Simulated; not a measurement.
# ErBi: single point with PBE

The system is ErBi.

```
Bi Er
1.0
     0.00000    3.09300    3.09300
     3.09300    0.00000    3.09300
     3.09300    3.09300    0.00000
Bi Er
1 1
Direct
  0.00000 0.00000 0.00000
  0.50000 0.50000 0.50000
```

| Property | Result |
| --- | --- |
| Program | unnamed code |
| Task | single point |
| Functional | PBE |
| Potentials or basis | built-in PAW |
| Cutoff | 420 eV (not typed: the program's choice for these potentials) |
| k mesh | 8 × 8 × 8 |
| Occupations | gaussian, width 0.028 eV |
| Spin | collinear spin, ferromagnetic start |
| Starting moments | [0.0, 3.0] μB |

```json
{
  "Pressure": "5.0 GPa",
  "Band gap on the k mesh": "none (metal or under the smearing width)",
  "Net moment": "2.71 μB per cell",
  "Absolute moment": "2.71 μB per cell",
  "Site moments": "Bi +0.02; Er +2.64 μB"
}
```

Levels at points of the mesh, in eV from the Fermi level:
Spin up:
```
             k point  band 18  band 19  band 20  band 21  band 22  band 23
  (0.00, 0.00, 0.00)     1.58     1.58     1.60     2.01     2.02     2.02
 (0.00, 0.00, -0.50)    -2.36    -1.20    -1.20     3.76     3.86     3.89
 (0.00, -0.50, 0.00)    -2.33    -1.20    -1.20     3.76     3.86     3.90
(0.00, -0.50, -0.50)    -2.39    -0.12    -0.10     0.31     2.95     3.85
```
Spin down:
| k point | band 14 | band 15 | band 16 | band 17 | band 18 | band 19 | band 20 | band 21 |
| --- | --- | --- | --- | --- | --- | --- | --- | --- |
| (0.00, 0.00, 0.00) | -1.07 | -0.16 | -0.16 | -0.08 | 1.77 | 1.86 | 1.86 | 2.20 |
| (0.00, 0.00, -0.50) | -1.11 | -1.10 | -1.10 | -1.10 | 0.01 | 0.06 | 0.06 | 3.90 |
| (0.00, -0.50, 0.00) | -1.14 | -1.10 | -1.10 | -1.06 | 0.00 | 0.06 | 0.06 | 3.89 |
| (0.00, -0.50, -0.50) | -1.15 | -1.14 | -0.40 | -0.07 | 0.04 | 0.21 | 0.45 | 0.45 |

Wall time 19 s on 2 threads of Intel(R) Xeon(R) 6975P-C (Granite Rapids), on a shared host, peak memory 0.51 GiB.

Caveat: the magnetic or orbital state may not be the lowest; spin-orbit coupling is left out, which moves the levels of the heavy elements; without U or exact exchange the f levels are misplaced, which can shift volumes. The state reached can hang on the start; a lower one may exist.
